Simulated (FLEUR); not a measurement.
# Sn3Se (Pm-3m) in FLEUR: a series of runs

Runs on Sn3Se. Level: LDA. Tasks: band structure, equation of state.

Everything below comes from runs of FLEUR MaX-R8.1 (later development tree). Logs are shortened: lines on timing, memory, paths and dates and some standing lists are left out, and cuts for length are marked.

## 1. Starting point

The structure is cubic, space group Pm-3m (No. 221). The conventional cell has a = 4.742 Å, b = 4.742 Å, c = 4.742 Å, α = 90.00°, β = 90.00°, γ = 90.00°. Sn (site symmetry 4/mmm) has 8 Sn at 3.35 Å and 4 Se at 3.35 Å as nearest neighbours. Around Se (site symmetry m-3m) lie 12 Sn at 3.35 Å.

The cell comes from a database or a generator and needn't be the stable form of this composition.

## 2. Band structure, LDA

inp.xml reads:

```xml
<?xml version="1.0" encoding="UTF-8" standalone="no"?>
<fleurInput fleurInputVersion="0.39">
   <comment>
      Sn3Se                                                                                               
   </comment>
   <calculationSetup>
      <cutoffs Kmax="4.1" Gmax="12.7" GmaxXC="12.7" numbands="0"/>
      <scfLoop itmax="60" minDistance="0.00001" maxIterBroyd="15" imix="Anderson" alpha="0.05" precondParam="0.0" spinf="2.0" sdNocoIR="T"/>
      <coreElectrons ctail="T" frcor="F" kcrel="0" coretail_lmax="0"/>
      <xcFunctional name="vwn" relativisticCorrections="F"/>
      <magnetism jspins="1"/>
      <soc l_soc="F" theta="0.0" phi="0.0" spav="F"/>
      <expertModes spex="0" secvar="F"/>
      <geometryOptimization l_f="F" forcealpha="1.0" forcemix="BFGS" epsdisp="0.00001" epsforce="0.00001"/>
      <ldaU l_linMix="F" mixParam="0.05" spinf="1.0"/>
   </calculationSetup>
   <cell>
      <bzIntegration valenceElectrons="82.0" mode="hist" fermiSmearingEnergy="0.00183747">
         <kPointListSelection listName="default-1"/>
         <!-- k-points included here -->
         <xi:include xmlns:xi="http://www.w3.org/2001/XInclude" href="kpts.xml"> </xi:include>
      </bzIntegration>
      <!-- symmetry operations included here -->
      <xi:include xmlns:xi="http://www.w3.org/2001/XInclude" href="sym.xml"> </xi:include>
      <bulkLattice scale="1.0">
         <bravaisMatrix>
[... 35 lines left out ...]
         <lo type="SCLO" l="1" n="4" eDeriv="2"/>
         <lo type="SCLO" l="3" n="4" eDeriv="2"/>
      </species>
   </atomSpecies>
   <atomGroups>
      <atomGroup species="Tin (Sn)">
         <relPos label="                   1">1.000/2.000 1.000/2.000 .0000000000</relPos>
         <relPos label="                   2">1.000/2.000 .0000000000 1.000/2.000</relPos>
         <relPos label="                   3">.0000000000 1.000/2.000 1.000/2.000</relPos>
         <force calculate="T" relaxXYZ="TTT"/>
      </atomGroup>
      <atomGroup species="Selenium (Se)">
         <relPos label="                   4">.0000000000 .0000000000 .0000000000</relPos>
         <force calculate="T" relaxXYZ="TTT"/>
      </atomGroup>
   </atomGroups>
   <output dos="F" band="F" slice="F">
      <checks vchk="F" cdinf="F"/>
      <bandDOS minEnergy="-.5*Htr" maxEnergy="0.5*Htr" sigma="0.015" storeEVData="T"/>
      <vacuumDOS vacdos="F" integ="F" star="F" nstars="0" locx1="0.0" locy1="0.0" locx2="0.0" locy2="0.0" nstm="0" tworkf="0.0"/>
      <unfoldingBand unfoldBand="F" supercellX="1" supercellY="1" supercellZ="1"/>
      <plotting iplot="0" polar="F">
         <plot TwoD="T" vec1="  1.0  0.0  0.0" vec2="  0.0  1.0  0.0" vec3="  0.0  0.0  1.0" zero="  0.0  0.0  0.0" file="plot"/>
      </plotting>
      <chargeDensitySlicing numkpt="0" minEigenval="0.0" maxEigenval="0.0" nnne="0" pallst="F"/>
      <specialOutput eonly="F"/>
      <moessbauerParams electricFieldGradient="T" isomerShift="T" coreHyperfine="T" valenceHyperfine="T"/>
      <magneticCircularDichroism mcd="F" energyLo="-10.0" energyUp="0.0"/>
   </output>
  <!-- We include the file relax.xml here to enable relaxations (see documentation) -->
  <xi:include xmlns:xi="http://www.w3.org/2001/XInclude" href="relax.xml"> <xi:fallback/> </xi:include>
</fleurInput>
```

crystal.txt reads:

```
Sn3Se
&input cartesian=F /
4.7418790000  0.0000000000  0.0000000000
0.0000000000  4.7418790000  0.0000000000
0.0000000000  0.0000000000  4.7418790000
1.8897261246
1.0 1.0 1.0

4
50 0.5000000000  0.5000000000  0.0000000000
50 0.5000000000  0.0000000000  0.5000000000
50 0.0000000000  0.5000000000  0.5000000000
34 0.0000000000  0.0000000000  0.0000000000

&kpt div1=6 div2=6 div3=6 gamma=T /
```

inp.xml (bands) reads:

```
<?xml version="1.0" encoding="UTF-8" standalone="no"?>
<fleurInput fleurInputVersion="0.39">
   <comment>
      Sn3Se                                                                                               
   </comment>
   <calculationSetup>
      <cutoffs Kmax="4.1" Gmax="12.7" GmaxXC="12.7" numbands="0"/>
      <scfLoop itmax="60" minDistance="0.00001" maxIterBroyd="15" imix="Anderson" alpha="0.05" precondParam="0.0" spinf="2.0" sdNocoIR="T"/>
      <coreElectrons ctail="T" frcor="F" kcrel="0" coretail_lmax="0"/>
      <xcFunctional name="vwn" relativisticCorrections="F"/>
      <magnetism jspins="1"/>
      <soc l_soc="F" theta="0.0" phi="0.0" spav="F"/>
      <expertModes spex="0" secvar="F"/>
      <geometryOptimization l_f="F" forcealpha="1.0" forcemix="BFGS" epsdisp="0.00001" epsforce="0.00001"/>
      <ldaU l_linMix="F" mixParam="0.05" spinf="1.0"/>
   </calculationSetup>
   <cell>
      <bzIntegration valenceElectrons="82.0" mode="hist" fermiSmearingEnergy="0.00183747">
         <kPointListSelection listName="path-1"/>
         <!-- k-points included here -->
         <xi:include xmlns:xi="http://www.w3.org/2001/XInclude" href="kpts.xml"> </xi:include>
      </bzIntegration>
      <!-- symmetry operations included here -->
      <xi:include xmlns:xi="http://www.w3.org/2001/XInclude" href="sym.xml"> </xi:include>
      <bulkLattice scale="1.0">
         <bravaisMatrix>
[... 34 lines left out ...]
         <lo type="SCLO" l="0" n="4" eDeriv="2"/>
         <lo type="SCLO" l="1" n="4" eDeriv="2"/>
         <lo type="SCLO" l="3" n="4" eDeriv="2"/>
      </species>
   </atomSpecies>
   <atomGroups>
      <atomGroup species="Tin (Sn)">
         <relPos label="                   1">1.000/2.000 1.000/2.000 .0000000000</relPos>
         <relPos label="                   2">1.000/2.000 .0000000000 1.000/2.000</relPos>
         <relPos label="                   3">.0000000000 1.000/2.000 1.000/2.000</relPos>
         <force calculate="T" relaxXYZ="TTT"/>
      </atomGroup>
      <atomGroup species="Selenium (Se)">
         <relPos label="                   4">.0000000000 .0000000000 .0000000000</relPos>
         <force calculate="T" relaxXYZ="TTT"/>
      </atomGroup>
   </atomGroups>
   <output dos="F" band="T" slice="F">
      <checks vchk="F" cdinf="F"/>
      <bandDOS minEnergy="-.5*Htr" maxEnergy="0.5*Htr" sigma="0.015" storeEVData="T"/>
      <vacuumDOS vacdos="F" integ="F" star="F" nstars="0" locx1="0.0" locy1="0.0" locx2="0.0" locy2="0.0" nstm="0" tworkf="0.0"/>
      <unfoldingBand unfoldBand="F" supercellX="1" supercellY="1" supercellZ="1"/>
      <plotting iplot="0" polar="F">
         <plot TwoD="T" vec1="  1.0  0.0  0.0" vec2="  0.0  1.0  0.0" vec3="  0.0  0.0  1.0" zero="  0.0  0.0  0.0" file="plot"/>
      </plotting>
      <chargeDensitySlicing numkpt="0" minEigenval="0.0" maxEigenval="0.0" nnne="0" pallst="F"/>
      <specialOutput eonly="F"/>
      <moessbauerParams electricFieldGradient="T" isomerShift="T" coreHyperfine="T" valenceHyperfine="T"/>
      <magneticCircularDichroism mcd="F" energyLo="-10.0" energyUp="0.0"/>
   </output>
  <!-- We include the file relax.xml here to enable relaxations (see documentation) -->
  <xi:include xmlns:xi="http://www.w3.org/2001/XInclude" href="relax.xml"> <xi:fallback/> </xi:include>
</fleurInput>
```

Potentials or basis: all-electron, FLAPW.

Launch:

```
$ inpgen -f crystal.txt -profile fastHighL
$ # inp.xml edited to the form shown
$ fleur_MPI
$ fleur_MPI   # second run, on inp.xml (bands)
```

Log:

```text
Welcome to FLEUR        (www.flapw.de)
      MaX-Release 8.1          (www.max-centre.eu)

 ========== k-point set info ==========
 Selected k-point list: default-1
 k-point list type: mesh
 6 x 6 x 6
 Number of k points: 20

 ------------Calculation Setup---------------------------
 Number of MPI-tasks      :            1
 Number of PE/node        :            1
 Number of OMP-threads    :            1
 Most efficient MPI parallelization for:
           1           2           4           5          10          20
 Additional eigenvalue parallelization possible
 Number of basis functions:          988
 Approximate size of matrices (H+S) per k-point:         0.015 GB
 --------------------------------------------------------
 Iteration:     1   Distance:       4.56024598 me/bohr^3
 Iteration:     2   Distance:       4.11752030 me/bohr^3
 Iteration:     3   Distance:       2.38410025 me/bohr^3
 Iteration:     4   Distance:       1.31712063 me/bohr^3
 Iteration:     5   Distance:       0.60498015 me/bohr^3
 Iteration:     6   Distance:       0.09885034 me/bohr^3
 Iteration:     7   Distance:       0.11776870 me/bohr^3
 Iteration:     8   Distance:       0.05629056 me/bohr^3
 Iteration:     9   Distance:       0.02639068 me/bohr^3
 Iteration:    10   Distance:       0.00250417 me/bohr^3
 Iteration:    11   Distance:       0.00102429 me/bohr^3
 Iteration:    12   Distance:       0.00100397 me/bohr^3
 Iteration:    13   Distance:       0.00021641 me/bohr^3
 Iteration:    14   Distance:       0.00001275 me/bohr^3
 Iteration:    15   Distance:       0.00003081 me/bohr^3
 Iteration:    16   Distance:       0.00002433 me/bohr^3
 Iteration:    17   Distance:       0.00000541 me/bohr^3

 ********************************************************************
 Run finished successfully
 Stop message:
   all done
 ********************************************************************
```

Run time: 3.4 min. Hardware: 1 thread of Arm Neoverse V2, shared host; peak memory 0.1 GiB.

What came out:

```
Free energy                                           : -570036.9368 eV
Band gap along the path                               : none (metal or under the smearing width)
Valence electrons inside the program's atomic spheres : Sn 20.15; Se 14.95 (radii Sn 2.66, Se 2.66 bohr)
```

Levels at the corners of the path, in eV from the Fermi level:
```csv
point,band 39,band 40,band 41,band 42,band 43,band 44
Γ,-4.27,-0.03,-0.03,-0.03,2.24,2.24
X,-1.82,-1.75,-1.75,-0.12,1.85,2.08
M,-2.03,-2.03,-0.66,0.10,0.10,0.13
Γ,-4.27,-0.03,-0.03,-0.03,2.24,2.24
R,-5.19,-4.65,1.97,1.97,1.97,5.80
X,-1.82,-1.75,-1.75,-0.12,1.85,2.08
M,-2.03,-2.03,-0.66,0.10,0.10,0.13
R,-5.19,-4.65,1.97,1.97,1.97,5.80
```

Core levels (eV from the Fermi level):
| atom | levels |
| --- | --- |
| 1 Sn | 1s1/2 -28957.3, 2s1/2 -4367.6, 2p1/2 -4081.7, 2p3/2 -3851.4, 3s1/2 -838.9, 3p1/2 -722.6, 3p3/2 -680.5, 3d3/2 -474.1, 3d5/2 -465.5 |
| 2 Sn | 1s1/2 -28957.3, 2s1/2 -4367.6, 2p1/2 -4081.7, 2p3/2 -3851.4, 3s1/2 -838.9, 3p1/2 -722.6, 3p3/2 -680.5, 3d3/2 -474.1, 3d5/2 -465.5 |
| 3 Sn | 1s1/2 -28957.3, 2s1/2 -4367.6, 2p1/2 -4081.7, 2p3/2 -3851.4, 3s1/2 -838.9, 3p1/2 -722.6, 3p3/2 -680.5, 3d3/2 -474.1, 3d5/2 -465.5 |
| 4 Se | 1s1/2 -12474.1, 2s1/2 -1598.5, 2p1/2 -1434.9, 2p3/2 -1393.3, 3s1/2 -207.2, 3p1/2 -151.3, 3p3/2 -145.4 |

Caveat: spin-orbit coupling is left out, which moves the levels of the heavy elements.

## 3. Equation of state, LDA, 25.06 Å³/atom (volume scaled by 0.94)

Changes to inp.xml since step 2:

```diff
@@ -24,3 +24,3 @@
       <xi:include xmlns:xi="http://www.w3.org/2001/XInclude" href="sym.xml"> </xi:include>
-      <bulkLattice scale="1.0">
+      <bulkLattice scale="0.9795861087">
          <bravaisMatrix>
```

Potentials or basis: all-electron, FLAPW.

Launch:

```
$ inpgen -f crystal.txt -profile fastHighL
$ # inp.xml edited to the form shown
$ fleur_MPI
```

Log:

```text
Welcome to FLEUR        (www.flapw.de)
      MaX-Release 8.1          (www.max-centre.eu)

 ========== k-point set info ==========
 Selected k-point list: default-1
 k-point list type: mesh
 6 x 6 x 6
 Number of k points: 20

 ------------Calculation Setup---------------------------
 Number of MPI-tasks      :            1
 Number of PE/node        :            1
 Number of OMP-threads    :            1
 Most efficient MPI parallelization for:
           1           2           4           5          10          20
 Additional eigenvalue parallelization possible
 Number of basis functions:          980
 Approximate size of matrices (H+S) per k-point:         0.014 GB
 --------------------------------------------------------
 Iteration:     1   Distance:       4.57007469 me/bohr^3
 Iteration:     2   Distance:       4.15379470 me/bohr^3
 Iteration:     3   Distance:       2.31883614 me/bohr^3
 Iteration:     4   Distance:       0.95048255 me/bohr^3
 Iteration:     5   Distance:       0.59574854 me/bohr^3
 Iteration:     6   Distance:       0.09800204 me/bohr^3
 Iteration:     7   Distance:       0.11266292 me/bohr^3
 Iteration:     8   Distance:       0.04955985 me/bohr^3
 Iteration:     9   Distance:       0.00935297 me/bohr^3
 Iteration:    10   Distance:       0.00329121 me/bohr^3
 Iteration:    11   Distance:       0.00197193 me/bohr^3
 Iteration:    12   Distance:       0.00123776 me/bohr^3
 Iteration:    13   Distance:       0.00034538 me/bohr^3
 Iteration:    14   Distance:       0.00002998 me/bohr^3
 Iteration:    15   Distance:       0.00002191 me/bohr^3
 Iteration:    16   Distance:       0.00001824 me/bohr^3
 Iteration:    17   Distance:       0.00000620 me/bohr^3

 ********************************************************************
 Run finished successfully
 Stop message:
   all done
 ********************************************************************
```

out.xml (last iteration):

```text
<iteration numberForCurrentRun="   17" overallNumber="   17">
         <energyParameters units="Htr">
            <atomicEP atomType="1" spin="1" branch="5s" branchLowest="-4.46" branchHighest="0.66" value="0.0043502343"/>
            <atomicEP atomType="1" spin="1" branch="5p" branchLowest="-2.84" branchHighest="1.27" value="0.2300761856"/>
            <atomicEP atomType="1" spin="1" branch="4d" branchLowest="-16.94" branchHighest="-0.47" value="-0.4892768564"/>
[... 152 lines left out ...]
            </atomTypeDependentContributions>
            <tkbTimesEntropy value="0.0007532056"/>
            <freeEnergy value="-20948.4747883145"/>
            <extrapolationTo0K value="-20948.4744117116"/>
         </totalEnergy>
         <densityConvergence units="me/bohr^3">
            <chargeDensity spin="1" distance="0.0000061965"/>
         </densityConvergence>
      </iteration>
```

Run time: 2.5 min. Hardware: 1 thread of Arm Neoverse V2, shared host; peak memory 0.09 GiB.

What came out:

```yaml
Free_energy: -570037.0387 eV
Band_gap_on_the_k_mesh: none (metal or under the smearing width)
Valence_electrons_inside_the_program's_atomic_spheres: Sn 20.20; Se 15.00 (radii Sn 2.66, Se 2.66 bohr)
```

## 4. Equation of state, LDA, 25.59 Å³/atom (volume scaled by 0.96)

Changes to inp.xml since step 3:

```diff
@@ -24,3 +24,3 @@
       <xi:include xmlns:xi="http://www.w3.org/2001/XInclude" href="sym.xml"> </xi:include>
-      <bulkLattice scale="0.9795861087">
+      <bulkLattice scale="0.9864848297">
          <bravaisMatrix>
```

Launch:

```
$ inpgen -f crystal.txt -profile fastHighL
$ # inp.xml edited to the form shown
$ fleur_MPI
```

Run time: 2.6 min. Hardware: 1 thread of Arm Neoverse V2, shared host; peak memory 0.1 GiB.

It converged, with:

* Free energy: -570037.0180 eV
* Band gap on the k mesh: none (metal or under the smearing width)
* Valence electrons inside the program's atomic spheres: Sn 20.18; Se 14.98 (radii Sn 2.66, Se 2.66 bohr)

## 5. Equation of state, LDA, 26.66 Å³/atom

Changes to inp.xml since step 4:

```diff
@@ -24,3 +24,3 @@
       <xi:include xmlns:xi="http://www.w3.org/2001/XInclude" href="sym.xml"> </xi:include>
-      <bulkLattice scale="0.9864848297">
+      <bulkLattice scale="1.0000000000">
          <bravaisMatrix>
```

Launch:

```
$ inpgen -f crystal.txt -profile fastHighL
$ # inp.xml edited to the form shown
$ fleur_MPI
```

Wall time 2.7 min (1 thread of Arm Neoverse V2, shared host); peak memory 0.1 GiB.

Results (log left out):

- Free energy: -570036.9368 eV
- Band gap on the k mesh: none (metal or under the smearing width)
- Valence electrons inside the program's atomic spheres: Sn 20.15; Se 14.95 (radii Sn 2.66, Se 2.66 bohr)

## 6. Equation of state, LDA, 27.72 Å³/atom (volume scaled by 1.04)

Changes to inp.xml since step 5:

```diff
@@ -24,3 +24,3 @@
       <xi:include xmlns:xi="http://www.w3.org/2001/XInclude" href="sym.xml"> </xi:include>
-      <bulkLattice scale="1.0000000000">
+      <bulkLattice scale="1.0131594038">
          <bravaisMatrix>
```

Potentials or basis: all-electron, FLAPW.

Launch:

```
$ inpgen -f crystal.txt -profile fastHighL
$ # inp.xml edited to the form shown
$ fleur_MPI
```

Wall time 2.6 min (1 thread of Arm Neoverse V2, shared host); peak memory 0.1 GiB.

It converged, with:

* Free energy: -570036.8118 eV
* Band gap on the k mesh: none (metal or under the smearing width)
* Valence electrons inside the program's atomic spheres: Sn 20.12; Se 14.93 (radii Sn 2.66, Se 2.66 bohr)

## 7. Equation of state, LDA, 28.26 Å³/atom (volume scaled by 1.06)

Changes to inp.xml since step 6:

```diff
@@ -24,3 +24,3 @@
       <xi:include xmlns:xi="http://www.w3.org/2001/XInclude" href="sym.xml"> </xi:include>
-      <bulkLattice scale="1.0131594038">
+      <bulkLattice scale="1.0196128224">
          <bravaisMatrix>
```

Launch:

```
$ inpgen -f crystal.txt -profile fastHighL
$ # inp.xml edited to the form shown
$ fleur_MPI
```

Wall time 3.1 min (1 thread of Arm Neoverse V2, shared host); peak memory 0.1 GiB.

Results (log left out):

| Quantity | Value |
| --- | --- |
| Free energy | -570036.7359 eV |
| Band gap on the k mesh | none (metal or under the smearing width) |
| Valence electrons inside the program's atomic spheres | Sn 20.11; Se 14.92 (radii Sn 2.66, Se 2.66 bohr) |

## 8. Equation of state, LDA

No new run: the results of the series are fitted here.

Results:

```
Equilibrium volume : 24.62 Å³/atom (rough: see the caveat)
Bulk modulus       : 59 GPa (rough)
```

Energy against volume, from the lowest point:
```csv
volume (Å³/atom),energy (meV/atom)
25.056,0.00
25.590,5.18
26.656,25.47
27.722,56.73
28.255,75.72
```

Caveat: the minimum lies near or beyond the end of the volumes run.
